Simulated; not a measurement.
# Ge (Cmce): projected density of states

A script is to give a projected density of states; the system is Ge (Cmce).

A COD entry behind a cell of this session may itself be a prediction, so a difference from it is no test against experiment.

All numbers are computed with an electronic-structure code through its Python package. Level of theory: DFT PBE, plane waves, PAW.

### 1 The system

Symmetry: Cmce, No. 64, orthorhombic system. Conventional cell: a = 7.886 Å, b = 4.656 Å, c = 4.667 Å, α = 90.00°, β = 90.00°, γ = 90.00°. Ge (site symmetry 2) has 10 Ge at 2.37 to 2.50 Å as nearest neighbours. Ge (site symmetry m) has 11 Ge at 2.36 to 2.50 Å as nearest neighbours.

The script holds or builds the structure itself.

### 2 The code

Contents of ge_pdos.py:

```python
'''Which atoms and shells make the states of Ge.'''

import dft
import numpy as np

params = {
    'smearing': 'Methfessel-Paxton',
    'smearing_width': 0.1,
    'tolerance': 1e-10,
    'mesh': (7, 7, 6),
    'xc': 'pbe',
    'extra_bands': 22,
}


def main() -> None:
    structure = (
        dft.Lattice.from_parameters(7.886, 4.656, 4.667, alpha=90, beta=90, gamma=90)
        .space_group(64, hermann_mauguin='Cmce')
        .atom('Ge', (0.221, 0.0, 0.0))
        .atom('Ge', (0.5, 0.6721, 0.3138))
        .primitive()
    )

    calc = (
        structure.calculation()
        .occupations(params['smearing'], width=params['smearing_width'])
        .scf(tolerance=params['tolerance'])
        .kpoints(*params['mesh'])
        .functional(params['xc'])
        .scf(extra_bands=params['extra_bands'])
        .density_of_states(projected=True, energy_step=0.1)
    )
    history = []
    outcome = calc.session().plan().execute(on_event=lambda event: history.append(event['data']['dr2_ev']) if event['event'] == 'scf_iter' else None)
    rep = outcome.report
    print('density residual by iteration (eV):', ' '.join(f'{value:.1e}' for value in history[:40]))

    dos = outcome.density_of_states()
    energy = np.asarray(dos.energies_ev) - dos.fermi_ev
    curves = {}
    for site in outcome.projected_density_of_states().sites:
        for shell in site.shells:
            weight = sum(np.sum(curve.g_bin_mean_per_ev, axis=0) for curve in shell.curves)
            name = f'{site.species} {shell.label}'
            curves[name] = curves.get(name, 0) + weight

    step = energy[1] - energy[0]
    windows = [(-6, -3), (-3, 0), (0, 4)]
    print('states by shell in windows of E - E_F (eV):', windows)
    for name, g in curves.items():
        print(f'{name:8s}', ' '.join(f'{step * g[(energy >= a) & (energy < b)].sum():8.3f}' for a, b in windows))
    filled = (energy < 0) & (energy > -6)
    for name, g in curves.items():
        if g[filled].sum() * step > 0.5:
            print(f'centre of {name}: {np.average(energy[filled], weights=g[filled]):.2f} eV')


if __name__ == '__main__':
    main()
```

### 3 What the engine is handed

The package turns the script's settings into the engine's input:

```yaml
crystal:
  lattice:
    a: 7.886
    b: 4.656
    c: 4.667
    alpha: 90.0
    beta: 90.0
    gamma: 90.0
  space_group: 64
  setting:
    hermann_mauguin: Cmce
  atoms:
    - { symbol: Ge, position: [0.221, 0.0, 0.0] }
    - { symbol: Ge, position: [0.5, 0.6721, 0.3138] }
  reduce_to_primitive: true
kpoints:
  mp_grid:
    grid: [7, 7, 6]
hamiltonian:
  xc: pbe
scf:
  n_extra_bands: 22
  convergence:
    dr2_threshold: 1.0e-10
  occupations:
    method: methfessel_paxton
    width: 0.1
output:
  dos:
    de: 0.1
    projected: true
```

### 4 Running it

The run is started by

```console
> python ge_pdos.py
```

Log:

```text
DeckWarning: basis.ecutwfc = 420 eV, auto-derived from the records' recommended cutoffs: set by Ge (normal level)
density residual by iteration (eV): 3.1e-02 1.3e-02 7.8e-04 1.8e-05 5.7e-06 4.4e-07 6.1e-08 3.0e-09 1.2e-10 1.8e-12
states by shell in windows of E - E_F (eV): [(-6, -3), (-3, 0), (0, 4)]
Ge 4S       1.880    1.837    2.325
Ge 4P       4.559    5.143    6.999
Ge 3D       0.042    0.036    0.033
centre of Ge 4S: -3.06 eV
centre of Ge 4P: -2.90 eV
```

(Warnings from the package without file and line.)

It took 42 s on 1 thread of Arm Neoverse V1, shared host; peak memory 0.61 GiB.

### 5 Size and end state of the run

The report of the run holds:

```csv
item,value
SCF cycles in all,10
k-points solved,64
plane waves,1669
bands,78
valence electrons,112
free energy (eV),-34339.44585
Fermi level (eV),22.448
"lowest empty less highest filled level on the mesh, by band count (eV)",-3.803
```

### 6 The density of states that the run wrote

From dos.tsv among the run's results, states per cell in windows of 2 eV from the Fermi level (on a coarse mesh the curve is spiky, and it ends where the bands solved end):

```csv
from,to,states
-10,-8,3.51
-8,-6,3.78
-6,-4,4.29
-4,-2,4.80
-2,0,4.76
0,2,4.62
2,4,5.77
4,6,5.43
6,8,5.92
```

### 7 Summary of results

| quantity | value |
| --- | --- |
| free energy | -34339.4459 eV (-4292.4307 eV/atom) |
| gap on the mesh | none |

In words: The mesh shows no gap. Caveats:
- For a metal this k-point mesh is coarse: on a finer one energies can move by several to tens of meV an atom and pressures by half a GPa or more, differences at one mesh by less.
- This isn't the structure that Ge takes at ambient conditions.
- Curves are summed over the cell's atoms. Only shells that the potentials hold have channels, so projections don't add up to the total, least of all where a shell is missing (p of most metals); heights and places of peaks move with the mesh.
- The density of states is complete only as far up as bands were computed.
- A band centre counts only the states inside the window taken.
